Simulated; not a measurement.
**InO₂ (doublet): PBE0, B3LYP over a scan of the distance In1–O2, def2-SVP**

How well do these functionals follow the top wave-function level for InO₂ (doublet) over a scan of the distance In1–O2?

Program: an electronic-structure code, Gaussian basis. Level of theory: def2-SVP, all electrons in the functionals. These are calculated values, not measurements.

Plan: PBE0, B3LYP, at 1.520 Å; 1.699 Å; 1.862 Å; 2.088 Å; 2.311 Å; 2.607 Å; 2.960 Å; 3.379 Å; 4.047 Å; 4.953 Å; 6.468 Å.

28 further runs of the same task are left out: 8 for a known fault of the program, 2 for a mislabelled method, 14 that didn't finish, 4 set aside as unsound or not needed.

## Step 1: The geometry

The geometry derives from a PBE0/def2-TZVP stationary point (not a proven minimum). One bond is set to the value named and the two fragments are kept rigid. No spin-orbit coupling is included. Elements past krypton take def2 core potentials.

3 atoms, charge 0, spin multiplicity 2.

Atoms are counted from 1 here; the program's logs count them from 0.

Bond lengths: In1–O2 1.862 Å, In1–O3 1.862 Å. Angles: O2–In1–O3 180.0°.

No dispersion term is added. B3LYP takes the VWN-RPA correlation.

The geometry shown and the zero of energy belong to the point 1.862 Å. The yardstick, UCCSD(T), and other wave-function levels (R restricted, U unrestricted, valence and pair active spaces) come from earlier runs.

## Step 2: PBE0, 1.520 Å

in.yaml

```yaml
crystal:
  periodic: [false, false, false]
  atoms:
    - {symbol: In, position_ang: [0.000000, 0.000000, -0.114115]}
    - {symbol: O, position_ang: [0.000000, 0.000000, -1.634115]}
    - {symbol: O, position_ang: [0.000000, 0.000000, 1.748230]}
basis:
  gaussian: {orbitals: def2-SVP}
magnetization: {spin_polarized: true, initial_magnetization: 1}
hamiltonian: {xc: {name: PBE0}}
output: {orbitals: {seedname: orbitals}}
```

The run is started by

```sh
$ dft run in.yaml --threads 1 --pin off --events-out ev --progress --plain --max-ram 2393MiB
```

Standard output:

```text
Functional definition: PBE0
  name "PBE0"
  cite "Adamo & Barone, J. Chem. Phys. 110, 6158 (1999) doi:10.1063/1.478522"
  cite "Perdew, Burke & Ernzerhof, Phys. Rev. Lett. 77, 3865 (1996) doi:10.1103/PhysRevLett.77.3865"
  parent pbe
  parameter a = 0.25
  parameter kappa = 0.804
  parameter beta = 0.06672455060314922
  exchange = (1 - a)*pbe_x(kappa = kappa, mu = beta*pi^2/3) + a*exact_x
  correlation = pbe_c(beta = beta)
596 factors; integrals over basis functions are off by at most 2.4e-4 eV
mean field evaluation 1: about -9242.8972 eV, gradient 5.0e1 eV
mean field evaluation 2: about -9147.7821 eV, gradient 1.4e2 eV
mean field evaluation 4: about -9252.3819 eV, gradient 1.1e1 eV
mean field evaluation 8: about -9252.9046 eV, gradient 4.8e-1 eV
mean field evaluation 16: about -9252.9063 eV, gradient 1.1e-3 eV
mean field -9252.90633980 eV, -340.0380361423 hartree, gradient 1.6e-5 eV, S^2 0.760229; 1 other end points of the search recorded, 0 dependent functions left out
reference -9252.90637243 eV, -340.0380373417 hartree; 19, 18 occupied and 35, 36 virtual orbitals, 596 factors
Total energy: -9252.90637243 eV, -340.0380373417 hartree
```

Wall time 2.2 s (1 thread of Intel Xeon Platinum 8375C at 2.90GHz, shared host).

From the report: ⟨S²⟩ of the determinant 0.760 (pure doublet: 0.75).

## Step 3: PBE0, 1.699 Å

in.yaml

```yaml
crystal:
  periodic: [false, false, false]
  atoms:
    - {symbol: In, position_ang: [0.000000, 0.000000, -0.054448]}
    - {symbol: O, position_ang: [0.000000, 0.000000, -1.753448]}
    - {symbol: O, position_ang: [0.000000, 0.000000, 1.807897]}
basis:
  gaussian: {orbitals: def2-SVP}
magnetization: {spin_polarized: true, initial_magnetization: 1}
hamiltonian: {xc: {name: PBE0}}
output: {orbitals: {seedname: orbitals}}
```

Same command.

Standard output (excerpt; [...] marks lines left out):

```text
Functional definition: PBE0
  name "PBE0"
  cite "Adamo & Barone, J. Chem. Phys. 110, 6158 (1999) doi:10.1063/1.478522"
  cite "Perdew, Burke & Ernzerhof, Phys. Rev. Lett. 77, 3865 (1996) doi:10.1103/PhysRevLett.77.3865"
  parent pbe
[...]
594 factors; integrals over basis functions are off by at most 2.4e-4 eV
[...]
mean field -9255.54642737 eV, -340.1350575713 hartree, gradient 4.7e-5 eV, S^2 0.776777; 4 other end points of the search recorded, 0 dependent functions left out
reference -9255.54645943 eV, -340.1350587495 hartree; 19, 18 occupied and 35, 36 virtual orbitals, 594 factors
Total energy: -9255.54645943 eV, -340.1350587495 hartree
```

Wall time 2.4 s (1 thread of Intel Xeon Platinum 8375C at 2.90GHz, shared host).

From the report: ⟨S²⟩ of the determinant 0.777 (pure doublet: 0.75).

## Step 4: PBE0, 1.862 Å

in.yaml

```yaml
crystal:
  periodic: [false, false, false]
  atoms:
    - {symbol: In, position_ang: [0.000000, 0.000000, 0.000000]}
    - {symbol: O, position_ang: [0.000000, 0.000000, -1.862345]}
    - {symbol: O, position_ang: [0.000000, 0.000000, 1.862345]}
basis:
  gaussian: {orbitals: def2-SVP}
magnetization: {spin_polarized: true, initial_magnetization: 1}
hamiltonian: {xc: {name: PBE0}}
output: {orbitals: {seedname: orbitals}}
```

The command is unchanged.

Standard output (excerpt; [...] marks lines left out):

```text
Functional definition: PBE0
  name "PBE0"
  cite "Adamo & Barone, J. Chem. Phys. 110, 6158 (1999) doi:10.1063/1.478522"
  cite "Perdew, Burke & Ernzerhof, Phys. Rev. Lett. 77, 3865 (1996) doi:10.1103/PhysRevLett.77.3865"
  parent pbe
[...]
591 factors; integrals over basis functions are off by at most 2.4e-4 eV
[...]
mean field -9256.08157267 eV, -340.1547237983 hartree, gradient 4.7e-6 eV, S^2 0.822713; 3 other end points of the search recorded, 0 dependent functions left out
reference -9256.08160448 eV, -340.1547249673 hartree; 19, 18 occupied and 35, 36 virtual orbitals, 591 factors
Total energy: -9256.08160448 eV, -340.1547249673 hartree
```

Run time: 3.2 s. Hardware: 1 thread of Intel Xeon Platinum 8375C at 2.90GHz, shared host.

From the report: ⟨S²⟩ of the determinant 0.823 (pure doublet: 0.75).

## Step 5: PBE0, 2.088 Å

in.yaml

```yaml
crystal:
  periodic: [false, false, false]
  atoms:
    - {symbol: In, position_ang: [0.000000, 0.000000, -0.075218]}
    - {symbol: O, position_ang: [0.000000, 0.000000, 2.012782]}
    - {symbol: O, position_ang: [0.000000, 0.000000, -1.937563]}
basis:
  gaussian: {orbitals: def2-SVP}
magnetization: {spin_polarized: true, initial_magnetization: 1}
hamiltonian: {xc: {name: PBE0}}
output: {forces: true, orbitals: {seedname: orbitals}}
```

Launched as before.

Standard output (excerpt; [...] marks lines left out):

```text
Functional definition: PBE0
  name "PBE0"
  cite "Adamo & Barone, J. Chem. Phys. 110, 6158 (1999) doi:10.1063/1.478522"
  cite "Perdew, Burke & Ernzerhof, Phys. Rev. Lett. 77, 3865 (1996) doi:10.1103/PhysRevLett.77.3865"
  parent pbe
[...]
591 factors; integrals over basis functions are off by at most 2.4e-4 eV
[...]
mean field -9256.03300283 eV, -340.1529388894 hartree, gradient 6.2e-5 eV, S^2 0.765126; 2 other end points of the search recorded, 0 dependent functions left out
[...]
reference -9256.03303308 eV, -340.1529400013 hartree; 19, 18 occupied and 35, 36 virtual orbitals, 591 factors
Total energy: -9256.03303308 eV, -340.1529400013 hartree
Atom 0 at     0.000000     0.000000    -0.075218 Å, force     0.000000    -0.000000     0.982798 eV/Å
Atom 1 at     0.000000     0.000000     2.012782 Å, force    -0.000000     0.000000    -1.408440 eV/Å
Atom 2 at     0.000000     0.000000    -1.937563 Å, force    -0.000000     0.000000     0.425642 eV/Å
Dipole moment:    -0.000000    -0.000000     0.453073 e Å
```

It took 2.8 s on 1 thread of Intel Xeon Platinum 8375C at 2.90GHz, shared host.

From the report: ⟨S²⟩ of the determinant 0.765 (pure doublet: 0.75).

From 1.862 Å: +1.1 kcal/mol.

## Step 6: PBE0, 2.311 Å

in.yaml

```yaml
crystal:
  periodic: [false, false, false]
  atoms:
    - {symbol: In, position_ang: [0.000000, 0.000000, 0.149552]}
    - {symbol: O, position_ang: [0.000000, 0.000000, -2.161448]}
    - {symbol: O, position_ang: [0.000000, 0.000000, 2.011897]}
basis:
  gaussian: {orbitals: def2-SVP}
magnetization: {spin_polarized: true, initial_magnetization: 1}
hamiltonian: {xc: {name: PBE0}}
output: {forces: true, orbitals: {seedname: orbitals}}
```

Same command.

Standard output (excerpt; [...] marks lines left out):

```text
Functional definition: PBE0
  name "PBE0"
  cite "Adamo & Barone, J. Chem. Phys. 110, 6158 (1999) doi:10.1063/1.478522"
  cite "Perdew, Burke & Ernzerhof, Phys. Rev. Lett. 77, 3865 (1996) doi:10.1103/PhysRevLett.77.3865"
  parent pbe
[...]
591 factors; integrals over basis functions are off by at most 2.4e-4 eV
[...]
mean field -9255.54228909 eV, -340.1349054920 hartree, gradient 4.1e-5 eV, S^2 0.827783; 4 other end points of the search recorded, 0 dependent functions left out
[...]
reference -9255.54231841 eV, -340.1349065697 hartree; 19, 18 occupied and 35, 36 virtual orbitals, 591 factors
Total energy: -9255.54231841 eV, -340.1349065697 hartree
Atom 0 at     0.000000     0.000000     0.149552 Å, force    -0.000000     0.000000    -2.542998 eV/Å
Atom 1 at     0.000000     0.000000    -2.161448 Å, force     0.000000    -0.000000     2.657170 eV/Å
Atom 2 at     0.000000     0.000000     2.011897 Å, force     0.000000    -0.000000    -0.114172 eV/Å
Dipole moment:     0.000000    -0.000000    -0.373171 e Å
```

It took 3.2 s on 1 thread of Intel Xeon Platinum 8375C at 2.90GHz, shared host.

From the report: ⟨S²⟩ of the determinant 0.828 (pure doublet: 0.75).

From 1.862 Å: +12.4 kcal/mol.

## Step 7: PBE0, 2.607 Å

in.yaml

```yaml
crystal:
  periodic: [false, false, false]
  atoms:
    - {symbol: In, position_ang: [0.000000, 0.000000, 0.248218]}
    - {symbol: O, position_ang: [0.000000, 0.000000, -2.358782]}
    - {symbol: O, position_ang: [0.000000, 0.000000, 2.110563]}
basis:
  gaussian: {orbitals: def2-SVP}
magnetization: {spin_polarized: true, initial_magnetization: 1}
hamiltonian: {xc: {name: PBE0}}
output: {forces: true, orbitals: {seedname: orbitals}}
```

Same command.

Standard output (excerpt; [...] marks lines left out):

```text
Functional definition: PBE0
  name "PBE0"
  cite "Adamo & Barone, J. Chem. Phys. 110, 6158 (1999) doi:10.1063/1.478522"
  cite "Perdew, Burke & Ernzerhof, Phys. Rev. Lett. 77, 3865 (1996) doi:10.1103/PhysRevLett.77.3865"
  parent pbe
[...]
591 factors; integrals over basis functions are off by at most 2.9e-4 eV
[...]
mean field -9254.83137414 eV, -340.1087798495 hartree, gradient 1.4e-5 eV, S^2 1.218298; 4 other end points of the search recorded, 0 dependent functions left out
[...]
reference -9254.83140330 eV, -340.1087809213 hartree; 19, 18 occupied and 35, 36 virtual orbitals, 591 factors
Total energy: -9254.83140330 eV, -340.1087809213 hartree
Atom 0 at     0.000000     0.000000     0.248218 Å, force     0.000000    -0.000000    -2.663623 eV/Å
Atom 1 at     0.000000     0.000000    -2.358782 Å, force    -0.000000     0.000000     1.921987 eV/Å
Atom 2 at     0.000000     0.000000     2.110563 Å, force    -0.000000     0.000000     0.741636 eV/Å
Dipole moment:     0.000000     0.000000    -0.355457 e Å
```

It took 6 s on 1 thread of Intel Xeon Platinum 8375C at 2.90GHz, shared host.

From the report: ⟨S²⟩ of the determinant 1.218 (pure doublet: 0.75).

From 1.862 Å: +28.8 kcal/mol.

## Step 8: PBE0, 2.960 Å

in.yaml

```yaml
crystal:
  periodic: [false, false, false]
  atoms:
    - {symbol: In, position_ang: [0.000000, 0.000000, 0.365885]}
    - {symbol: O, position_ang: [0.000000, 0.000000, -2.594115]}
    - {symbol: O, position_ang: [0.000000, 0.000000, 2.228230]}
basis:
  gaussian: {orbitals: def2-SVP}
magnetization: {spin_polarized: true, initial_magnetization: 1}
hamiltonian: {xc: {name: PBE0}}
output: {forces: true, orbitals: {seedname: orbitals}}
```

The command is unchanged.

Standard output (excerpt; [...] marks lines left out):

```text
Functional definition: PBE0
  name "PBE0"
  cite "Adamo & Barone, J. Chem. Phys. 110, 6158 (1999) doi:10.1063/1.478522"
  cite "Perdew, Burke & Ernzerhof, Phys. Rev. Lett. 77, 3865 (1996) doi:10.1103/PhysRevLett.77.3865"
  parent pbe
[...]
591 factors; integrals over basis functions are off by at most 3.2e-4 eV
[...]
mean field -9254.34506846 eV, -340.0909084455 hartree, gradient 9.2e-6 eV, S^2 1.533641; 7 other end points of the search recorded, 0 dependent functions left out
[...]
reference -9254.34509722 eV, -340.0909095023 hartree; 19, 18 occupied and 35, 36 virtual orbitals, 591 factors
Total energy: -9254.34509722 eV, -340.0909095023 hartree
Atom 0 at     0.000000     0.000000     0.365885 Å, force     0.000000     0.000000    -2.325962 eV/Å
Atom 1 at     0.000000     0.000000    -2.594115 Å, force    -0.000000    -0.000000     0.936050 eV/Å
Atom 2 at     0.000000     0.000000     2.228230 Å, force    -0.000000    -0.000000     1.389912 eV/Å
Dipole moment:     0.000000    -0.000000    -0.448064 e Å
```

Wall time 7 s (1 thread of Intel Xeon Platinum 8375C at 2.90GHz, shared host).

From the report: ⟨S²⟩ of the determinant 1.534 (pure doublet: 0.75). The determinant is far from a pure spin state, so its energy mixes those of several spin states (harmless only where they are near-degenerate, as at dissociation).

From 1.862 Å: +40.0 kcal/mol.

## Step 9: PBE0, 3.379 Å

in.yaml

```yaml
crystal:
  periodic: [false, false, false]
  atoms:
    - {symbol: In, position_ang: [0.000000, 0.000000, 0.505552]}
    - {symbol: O, position_ang: [0.000000, 0.000000, -2.873448]}
    - {symbol: O, position_ang: [0.000000, 0.000000, 2.367897]}
basis:
  gaussian: {orbitals: def2-SVP}
magnetization: {spin_polarized: true, initial_magnetization: 1}
hamiltonian: {xc: {name: PBE0}}
output: {orbitals: {seedname: orbitals}}
```

Same command.

Standard output (excerpt; [...] marks lines left out):

```text
Functional definition: PBE0
  name "PBE0"
  cite "Adamo & Barone, J. Chem. Phys. 110, 6158 (1999) doi:10.1063/1.478522"
  cite "Perdew, Burke & Ernzerhof, Phys. Rev. Lett. 77, 3865 (1996) doi:10.1103/PhysRevLett.77.3865"
  parent pbe
[...]
591 factors; integrals over basis functions are off by at most 2.6e-4 eV
[...]
mean field -9254.08413867 eV, -340.0813194525 hartree, gradient 5.1e-6 eV, S^2 1.683948; 9 other end points of the search recorded, 0 dependent functions left out
reference -9254.08416679 eV, -340.0813204861 hartree; 19, 18 occupied and 35, 36 virtual orbitals, 591 factors
Total energy: -9254.08416679 eV, -340.0813204861 hartree
```

Run time: 11 s. Hardware: 1 thread of Intel Xeon Platinum 8375C at 2.90GHz, shared host.

From the report: ⟨S²⟩ of the determinant 1.684 (pure doublet: 0.75). The determinant is far from a pure spin state, so its energy mixes those of several spin states (harmless only where they are near-degenerate, as at dissociation).

From 1.862 Å: +46.1 kcal/mol.

Orbitals, density, ELF and potential are computed afterwards from the orbital file.

Frontier orbitals at PBE0/def2-SVP (alpha spin), with the share of their density that lies nearest to each atom:

```csv
orbital,energy (eV),lies on
HOMO,-7.52,O3 91 %; In1 9 %
LUMO,-3.85,O3 55 %; In1 39 %
```

ELF in a plane through or near 3 of the atoms.

Ten even steps from ' ' (0.00) to '@' (0.87):
```
                                                        
                        ....::....                      
                      ::--====--::..                    
                      ++****====--::......              
                      **##++==----::::--::..            
          ......      ####==--::::::==++++==..          
        ..--++==::    **++----::::::++%%%%**::          
        ::**%%%%++....**==::++**==::##@@@@%%--          
      ..==%%######::..++====%%%%##::##%%@@%%==          
      ..++%%::::%%--..++--++**==%%::##::**%%==          
      ..++%%--..%%--..++--++++--%%::##--++%%==          
      ..==%%**####::..++====%%%%##::##%%@@%%==          
        ::**####++....**==--++**==::##@@@@##--          
        ..--++==::    ****------::::++%%##**::          
          ......      ####==--::::::==++++==..          
                      **##**==----::::--::..            
                      ==****====--::........            
                      ::--====--::..                    
                        ....::....                      
                                                        
```
The map spans 10.9 Å across and 5.2 Å up, centred on the molecule. Atoms in the plane (x, y in Å): In1 (0.5, 0.0), O2 (-2.9, 0.0), O3 (2.4, 0.0).

log10 of the density (e/Å³) in the same plane.

Ten even steps from '0' (-4.0) to '9' (1.3):
```
0000000000112222221100000000
0000000001122333322110000000
0000011111233344333322100000
0000123322334444444433200000
0001233333334455544443210000
0012345543345566555554320000
0013456654455677666665431000
0023567765456788767776531000
0034578875556799977887542000
0034689976556899978987642000
0034689976556899978987642000
0034678875556799977887542000
0023567765456788867776531000
0013456654455677666665431000
0012345543345566555554320000
0001233333334455544443210000
0000123322334444444433200000
0000011111233344333322100000
0000000001122333322110000000
0000000000112222211000000000
```
The map spans 10.9 Å across and 5.2 Å up, centred on the molecule. Atoms in the plane (x, y in Å): In1 (0.5, 0.0), O2 (-2.9, 0.0), O3 (2.4, 0.0).

On the surface of density 0.002 e/bohr³ the electrostatic potential runs from -1.69 V near O3 to 1.91 V near In1.

The spin density lies nearest to O2 65 %; O3 23 % (beta excess); In1 13 % (beta excess).

## Step 10: PBE0, 4.047 Å

in.yaml

```yaml
crystal:
  periodic: [false, false, false]
  atoms:
    - {symbol: In, position_ang: [0.000000, 0.000000, 0.728218]}
    - {symbol: O, position_ang: [0.000000, 0.000000, -3.318782]}
    - {symbol: O, position_ang: [0.000000, 0.000000, 2.590563]}
basis:
  gaussian: {orbitals: def2-SVP}
magnetization: {spin_polarized: true, initial_magnetization: 1}
hamiltonian: {xc: {name: PBE0}}
output: {forces: true, orbitals: {seedname: orbitals}}
```

The command is unchanged.

Standard output (excerpt; [...] marks lines left out):

```text
Functional definition: PBE0
  name "PBE0"
  cite "Adamo & Barone, J. Chem. Phys. 110, 6158 (1999) doi:10.1063/1.478522"
  cite "Perdew, Burke & Ernzerhof, Phys. Rev. Lett. 77, 3865 (1996) doi:10.1103/PhysRevLett.77.3865"
  parent pbe
[...]
591 factors; integrals over basis functions are off by at most 3.4e-4 eV
[...]
mean field -9253.96056600 eV, -340.0767782409 hartree, gradient 1.0e-9 eV, S^2 1.767187; 6 other end points of the search recorded, 0 dependent functions left out
[...]
reference -9253.96059565 eV, -340.0767793305 hartree; 19, 18 occupied and 35, 36 virtual orbitals, 591 factors
Total energy: -9253.96059565 eV, -340.0767793305 hartree
Atom 0 at     0.000000     0.000000     0.728218 Å, force     0.000000     0.000000    -1.999503 eV/Å
Atom 1 at     0.000000     0.000000    -3.318782 Å, force    -0.000000    -0.000000     0.027310 eV/Å
Atom 2 at     0.000000     0.000000     2.590563 Å, force    -0.000000    -0.000000     1.972193 eV/Å
Dipole moment:    -0.000000     0.000000    -0.798318 e Å
```

Wall time 23 s (1 thread of Intel Xeon Platinum 8375C at 2.90GHz, shared host).

From the report: ⟨S²⟩ of the determinant 1.767 (pure doublet: 0.75). The determinant is far from a pure spin state, so its energy mixes those of several spin states (harmless only where they are near-degenerate, as at dissociation).

From 1.862 Å: +48.9 kcal/mol.

## Step 11: PBE0, 4.953 Å

in.yaml

```yaml
crystal:
  periodic: [false, false, false]
  atoms:
    - {symbol: In, position_ang: [0.000000, 0.000000, 1.030218]}
    - {symbol: O, position_ang: [0.000000, 0.000000, -3.922782]}
    - {symbol: O, position_ang: [0.000000, 0.000000, 2.892563]}
basis:
  gaussian: {orbitals: def2-SVP}
magnetization: {spin_polarized: true, initial_magnetization: 1}
hamiltonian: {xc: {name: PBE0}}
output: {orbitals: {seedname: orbitals}}
```

Launched as before.

Standard output (excerpt; [...] marks lines left out):

```text
Functional definition: PBE0
  name "PBE0"
  cite "Adamo & Barone, J. Chem. Phys. 110, 6158 (1999) doi:10.1063/1.478522"
  cite "Perdew, Burke & Ernzerhof, Phys. Rev. Lett. 77, 3865 (1996) doi:10.1103/PhysRevLett.77.3865"
  parent pbe
[...]
591 factors; integrals over basis functions are off by at most 5.0e-4 eV
[...]
mean field -9253.92978901 eV, -340.0756472074 hartree, gradient 6.4e-6 eV, S^2 1.767409; 6 other end points of the search recorded, 0 dependent functions left out
reference -9253.92981864 eV, -340.0756482963 hartree; 19, 18 occupied and 35, 36 virtual orbitals, 591 factors
Total energy: -9253.92981864 eV, -340.0756482963 hartree
```

Wall time 16 s (1 thread of Intel Xeon Platinum 8375C at 2.90GHz, shared host).

From the report: ⟨S²⟩ of the determinant 1.767 (pure doublet: 0.75). The determinant is far from a pure spin state, so its energy mixes those of several spin states (harmless only where they are near-degenerate, as at dissociation).

From 1.862 Å: +49.6 kcal/mol.

## Step 12: PBE0, 6.468 Å

in.yaml

```yaml
crystal:
  periodic: [false, false, false]
  atoms:
    - {symbol: In, position_ang: [0.000000, 0.000000, -1.535218]}
    - {symbol: O, position_ang: [0.000000, 0.000000, 4.932782]}
    - {symbol: O, position_ang: [0.000000, 0.000000, -3.397563]}
basis:
  gaussian: {orbitals: def2-SVP}
magnetization: {spin_polarized: true, initial_magnetization: 1}
hamiltonian: {xc: {name: PBE0}}
output: {orbitals: {seedname: orbitals}}
```

The command is unchanged.

Standard output (excerpt; [...] marks lines left out):

```text
Functional definition: PBE0
  name "PBE0"
  cite "Adamo & Barone, J. Chem. Phys. 110, 6158 (1999) doi:10.1063/1.478522"
  cite "Perdew, Burke & Ernzerhof, Phys. Rev. Lett. 77, 3865 (1996) doi:10.1103/PhysRevLett.77.3865"
  parent pbe
[...]
591 factors; integrals over basis functions are off by at most 2.5e-4 eV
[...]
mean field -9253.91038812 eV, -340.0749342378 hartree, gradient 7.6e-6 eV, S^2 1.767386; 6 other end points of the search recorded, 0 dependent functions left out
reference -9253.91041796 eV, -340.0749353343 hartree; 19, 18 occupied and 35, 36 virtual orbitals, 591 factors
Total energy: -9253.91041796 eV, -340.0749353343 hartree
```

Run time: 15 s. Hardware: 1 thread of Intel Xeon Platinum 8375C at 2.90GHz, shared host.

From the report: ⟨S²⟩ of the determinant 1.767 (pure doublet: 0.75). The determinant is far from a pure spin state, so its energy mixes those of several spin states (harmless only where they are near-degenerate, as at dissociation).

From 1.862 Å: +50.1 kcal/mol.

[end of part 1 of 2]
